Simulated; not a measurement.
# NiS2 (Pa-3): relaxation of cell and ions, by script, part 2 of 2

The task is a relaxation of cell and ions, for NiS2 (Pa-3), with the program, driven from Python. The steps go on from the part before.

## 6. The command-line twin

The engine's input of that run, saved to a file, gives the whole log.

Input file input.yaml:

```yaml
crystal:
  lattice:
    - [5.6873, 0.0, 0.0]
    - [0.0, 5.6873, 0.0]
    - [0.0, 0.0, 5.6873]
  atoms:
    - { symbol: Ni, position: [0.0, 0.0, 0.0] }
    - { symbol: Ni, position: [0.5, 0.0, 0.5] }
    - { symbol: Ni, position: [0.5, 0.5, 0.0] }
    - { symbol: Ni, position: [0.0, 0.5, 0.5] }
    - { symbol: S, position: [0.3955, 0.3955, 0.3955] }
    - { symbol: S, position: [0.1045, 0.6045, 0.8955] }
    - { symbol: S, position: [0.8955, 0.1045, 0.6045] }
    - { symbol: S, position: [0.6045, 0.8955, 0.1045] }
    - { symbol: S, position: [0.6045, 0.6045, 0.6045] }
    - { symbol: S, position: [0.8955, 0.3955, 0.1045] }
    - { symbol: S, position: [0.1045, 0.8955, 0.3955] }
    - { symbol: S, position: [0.3955, 0.1045, 0.8955] }
basis:
  ecutwfc: 260.0
  xc_grid: 3
kpoints:
  mp_grid: { kspacing: 0.25 }
hamiltonian:
  xc: pbesol
magnetization:
  spin_polarized: true
  per_species: { Ni: 1.5 }
scf:
  mixing: { algorithm: anderson, beta: 0.1 }
  occupations: { method: fermi_dirac, width: 0.02 }
relax:
  f_tol: 0.05
  max_steps: 40
  cell: { p_target: 20.0 }
output:
  write_density: true
```

Run with:

```
$ dft run input.yaml --threads 1 --pin off --max-ram 3072MiB --backend cpu --events-out ev --progress --plain --runs-dir out
```

Output:

```text
Warning: basis.ecutwfc = 260 eV is below the records' recommended 420 eV, and the density's cutoff is lower with it unless basis.ecutrho_ratio is high enough to keep the records' density cutoff: compare with a run at a higher cutoff
Warning: RAYON_NUM_THREADS=1 ignored (pool sized by the plan → 1); use --threads N
The last accepted step is kept in <dir> (removed where the run ends without a failure and the disk answers)
Engine: dft, aarch64-unknown-linux-gnu
Pseudopotentials: kind: paw
Pseudopotential: Ni, paw, valence charge 18, recommended cutoff 420 eV (normal), Ni.paw
Pseudopotential: S, paw, valence charge 6, recommended cutoff 420 eV (normal), S.paw
Functional definition: PBEsol
  exchange = pbesol_x
  correlation = pbesol_c
Crystal: 12 atoms, lattice volume = 183.958 Å³
Basis set: ecut = 260 eV, 1743 PW (Γ), exchange–correlation on 90×90×90 points (27 copies of the dense FFT grid, shifted against one another)
Bands: 76, of which v1, the nominal top of the filled ones, is band 60 counted from 1 (59 counted from 0)
Symmetry: 24 space group operations
Space group: Pa-3 (ITA 205), of the structure as read, at distance tolerance 5.7e-5 Å
Magnetic group: BNS 205.33 (UNI 1535), of the structure as read, at distance tolerance 5.7e-5 Å
k-points: 11 of 125
Non-local potential: Ni, projectors of the file, l = 0: 3, l = 1: 2, l = 2: 3, l = 3: 1
Non-local potential: S, projectors of the file, l = 0: 2, l = 1: 2, l = 2: 2
PAW form: soft (Blöchl's): semilocal exchange-correlation on the pseudo side does not see the compensation charge
PAW frozen core: Ni, regenerated for the run's functional, and the local potential with it (the file was generated under x = pbe(κ = 0.804, μ = 0.2195149727645171), c = pbe(β = 0.06672455060314922))
PAW frozen core: S, regenerated for the run's functional, and the local potential with it (the file was generated under x = pbe(κ = 0.804, μ = 0.2195149727645171), c = pbe(β = 0.06672455060314922))
PAW one-centre angular grid: Ni, 590 points (default); XC on 64 Gauss nodes
PAW one-centre angular grid: S, 110 points (default); XC on 64 Gauss nodes
Initial density: superposition of atomic densities (chi_scale 0.1, normalization cell, long waves kept (reshape's long-wave potential 0.00 eV rms))
Starting moments: Σ|m| = 6 μB on 4 of 12 sites
Initial wavefunctions: pseudopotential atomic-orbital guess
Functional: x = pbesol(κ = 0.804, μ = 0.12345679012345678), c = pbesol(β = 0.046)
SCF iter   1: F=—  HF=-30290.060621 eV  |F-HF|=—  |Δ(HF+E_count)|=         —  Δρ=4.40e-2 (↑1.99e-2 ↓4.40e-2)  dr2=4.79e0  dr2_m=6.68e-1  M=5.726 μB ∫|m|=5.809 μB  β_m=0.40  ethr=3.10e-3  ⟨swp⟩=6.0  Hψ=6050  notcnv=0  defer=14
Mixer restart at iter 1: flushing history
preconditioner: auto → Kerker (q_TF=auto, 2.541 Å⁻¹)  [metal: Δε(μ)=0.004 eV  Ē_g=8.774 eV  σ=0.020 eV  W_gap=0.05  n_scr=56 (ndim 8)  ℏωp=25.7 eV  f_vac=0.000  D(μ)=9.88/eV (n_scr^D=80)]
spin=Collinear: Kerker preconditioning applied to the charge; magnetization (m = ρ↑ − ρ↓) channel mixes plain (no charge-response kernel on spin).
SCF iter   2: F=—  HF=-30290.851387 eV  |F-HF|=—  |Δ(HF+E_count)|=   7.91e-1  Δρ=3.84e-2 (↑1.93e-2 ↓3.84e-2)  dr2=5.12e0  dr2_m=3.22e-1  M=5.616 μB ∫|m|=5.725 μB  β_m=0.40  ethr=3.10e-3  ⟨swp⟩=1.0  Hψ=1936  notcnv=0  defer=15  κ⁻¹=1.0e0(r=1)
SCF iter   3: F=—  HF=-30291.274481 eV  |F-HF|=—  |Δ(HF+E_count)|=   4.23e-1  Δρ=3.62e-2 (↑1.93e-2 ↓3.62e-2)  dr2=5.16e0  dr2_m=2.32e-1  M=5.543 μB ∫|m|=5.666 μB  β_m=0.39  ethr=3.10e-3  ⟨swp⟩=1.0  Hψ=1672  notcnv=0  defer=18  κ⁻¹=1.1e-3(r=2)
SCF iter   4: F=—  HF=-30293.945019 eV  |F-HF|=—  |Δ(HF+E_count)|=    2.67e0  Δρ=2.14e-2 (↑2.14e-2 ↓1.27e-2)  dr2=5.28e-1  dr2_m=1.38e-1  M=3.384 μB ∫|m|=3.600 μB  β_m=0.40  ethr=3.10e-3  ⟨swp⟩=3.0  Hψ=2948  notcnv=0  defer=190  κ⁻¹=1.4e-6(r=3)
SCF iter   5: F=—  HF=-30294.945313 eV  |F-HF|=—  |Δ(HF+E_count)|=    1.00e0  Δρ=1.20e-2 (↑1.20e-2 ↓1.00e-2)  dr2=4.00e-1  dr2_m=1.07e-2  M=3.535 μB ∫|m|=3.749 μB  β_m=0.40  ethr=4.40e-4  ⟨swp⟩=2.3  Hψ=2345  notcnv=0  defer=176  κ⁻¹=1.2e-6(r=4)
[... 42 lines left out ...]
[... 1 line left out ...]
SCF converged after 9 iterations
Stability not checked: this state was not tested for a lower state beside it, because the mixer in use, unlike msr1, does not test its closes by its own steps (another_mixer; see scf.mixing.algorithm and scf.lower_state_search)
Magnetization: -0.0000 μB (60.0000 up, 60.0000 down)
Absolute magnetization: 0.0000 μB (∫|ρ↑−ρ↓|, with the PAW one-centre terms)
Spin contamination: 0.0000 ħ² per cell (⟨S²⟩ above its minimum at these occupations)
Per-site moments (μB) at R_I (Å): [(-4.834786102469303e-8, 0.9190697885773308), (-4.8347860911236164e-8, 0.9190697885773299), (-4.834786092572717e-8, 0.9190697885773297), (-4.834786102523388e-8, 0.9190697885773297), (-1.439228291250255e-8, 0.8513970070259347), (-1.4392283071565609e-8, 0.8513970070259357), (-1.4392283015115331e-8, 0.8513970070259357), (-1.4392283016748384e-8, 0.8513970070259357), (-1.4392283019850963e-8, 0.8513970070259347), (-1.4392282888734247e-8, 0.8513970070259357), (-1.4392283020051076e-8, 0.8513970070259357), (-1.439228300848767e-8, 0.8513970070259357)]
Free energy (F): -30295.381534 eV
Harris-Foulkes:  -30295.381534 eV  (|F-HF|=1.46e-11)
Internal energy: -30295.370161 eV  (E = F + TS)
E sigma→0 (E₀):  -30295.375848 eV
Entropy (-TS):   -0.011373 eV (-0.948 meV/atom)
Fermi energy:    14.349987 eV
--- Per-component energies (eV) ---
  E_band       = -1202.008621
  E_kinetic    = 2043.280305
  E_local      = -18737.055402  (includes V_loc(G=0)·N_el)
  E_nonlocal   = 2867.072884
  E_hartree    = 8044.960081
  E_xc         = -1123.377888
  E_vxc        = -1158.588289  (∫ρ·V_xc dr)
  E_paw        = -11136.434622  (= ΣΔE_a)
  E_vpaw       = -2306.595263  (= ΣTr[D̂ρ^β])
  E_aug_tail   = -0.043242  (compensation charges beyond the density's cutoff)
  E_ewald      = -12255.057027
  E_core_change = 1.284750  (= ΣΔE_core)
  E_smearing   = -0.011373  (= −TS)
  E_closure    = 0.000000  (closes the sum)
  Σ components = -30295.381534   (vs F -30295.381534, Δ=0.00e0)
--- Forces (eV/Å), atoms counted from 1 ---
  atom   1  Ni     0.00000000    -0.00000000     0.00000000
  atom   2  Ni    -0.00000000     0.00000000    -0.00000000
  atom   3  Ni     0.00000000     0.00000000     0.00000000
  atom   4  Ni    -0.00000000     0.00000000    -0.00000000
  atom   5  S      0.00002642     0.00002642     0.00002642
  atom   6  S     -0.00002642    -0.00002642     0.00002642
  atom   7  S      0.00002642    -0.00002642    -0.00002642
  atom   8  S     -0.00002642     0.00002642    -0.00002642
  atom   9  S     -0.00002642    -0.00002642    -0.00002642
  atom  10  S      0.00002642     0.00002642    -0.00002642
  atom  11  S     -0.00002642     0.00002642     0.00002642
  atom  12  S      0.00002642    -0.00002642     0.00002642
  max |Σ_I F_I| component: 1.27e-17 eV/Å
--- Stress (GPa, compression-positive) ---
       19.952209       0.000000       0.000000
        0.000000      19.952209      -0.000000
        0.000000      -0.000000      19.952209
  P = ⅓ Tr σ = 19.9522 GPa (199.522 kbar)
--- Relaxed structure (16 steps of the walk, 16 accepted, 8 SCFs on fresh bases) ---
  F+E_penalty+E_count = -30295.38153435 eV   max|allowed force component| = 2.642e-5 eV/Å   (the final SCF, on the basis selected at the relaxed cell)
  cell:  # Å, volume = 150.2958 Å³
    - [5.3167827685634865, 8.533073359850697e-32, 3.599081583573647e-33]
    - [8.533073359850697e-32, 5.3167827685634865, 1.1136519625384148e-51]
    - [3.599081583573647e-33, 0.0, 5.3167827685634865]
  atoms:
    - { symbol: Ni, position: [-1.0544534781988815e-19, 1.3106201423940481e-20, -2.7006718085696206e-19] }
    - { symbol: Ni, position: [0.49999999999999994, 1.3106201423940723e-20, 0.49999999999999994] }
    - { symbol: Ni, position: [0.49999999999999994, 0.49999999999999994, -2.700671808569618e-19] }
    - { symbol: Ni, position: [-1.0544534781988637e-19, 0.49999999999999994, 0.49999999999999994] }
    - { symbol: S, position: [0.3879353531635765, 0.3879353531635765, 0.3879353531635765] }
    - { symbol: S, position: [0.11206464683642335, 0.6120646468364234, 0.8879353531635762] }
    - { symbol: S, position: [0.8879353531635762, 0.11206464683642335, 0.6120646468364234] }
    - { symbol: S, position: [0.6120646468364234, 0.8879353531635762, 0.11206464683642335] }
    - { symbol: S, position: [0.6120646468364234, 0.6120646468364234, 0.6120646468364234] }
    - { symbol: S, position: [0.8879353531635762, 0.3879353531635765, 0.11206464683642335] }
    - { symbol: S, position: [0.11206464683642335, 0.8879353531635762, 0.3879353531635765] }
    - { symbol: S, position: [0.3879353531635765, 0.11206464683642335, 0.8879353531635762] }
```

It took 8 min on 1 thread of Arm Neoverse V1, shared host; peak memory 0.47 GiB.

Script and command line differ by 0.000 meV in the energy.

## 7. What came out

What follows sums up all 2 parts.

| quantity | value |
| --- | --- |
| final stress xx yy zz (GPa, compression positive) (as printed) | [19.952 19.952 19.952] |

The run has a cutoff under the recommended one, so its numbers aren't properties of the system. Caveats:
- The cutoff lies under the one recommended for these potentials.
- The SCF didn't keep the moments it started from (some shrank, vanished or turned); what is printed is the state reached.
- Under the recommended cutoff a pressure can be off by several GPa, even in sign.
- Part of the cell is held or a pressure is applied, so the end point needn't be the zero-pressure lattice.
- At a fixed pressure a relaxation lowers the enthalpy F + PV, while F alone can rise.
- For a metal this k-point mesh is coarse: on a finer one energies can move by several to tens of meV an atom and pressures by half a GPa or more, differences at one mesh by less.
- Energies along a relaxation are free energies. Rows at an unchanged volume are solved on a plane-wave basis chosen afresh for that cell, so the energy jumps there and such rows are no steps of the walk.
- Symmetry holds the cell in this phase, whether or not it is the stable one at this pressure.
- Grid values close to the nuclei reflect the PAW or pseudopotential construction, not the all-electron fields. The starting moments were not kept in at least one run, so it stands on a weaker or other magnetic state than the one typed.
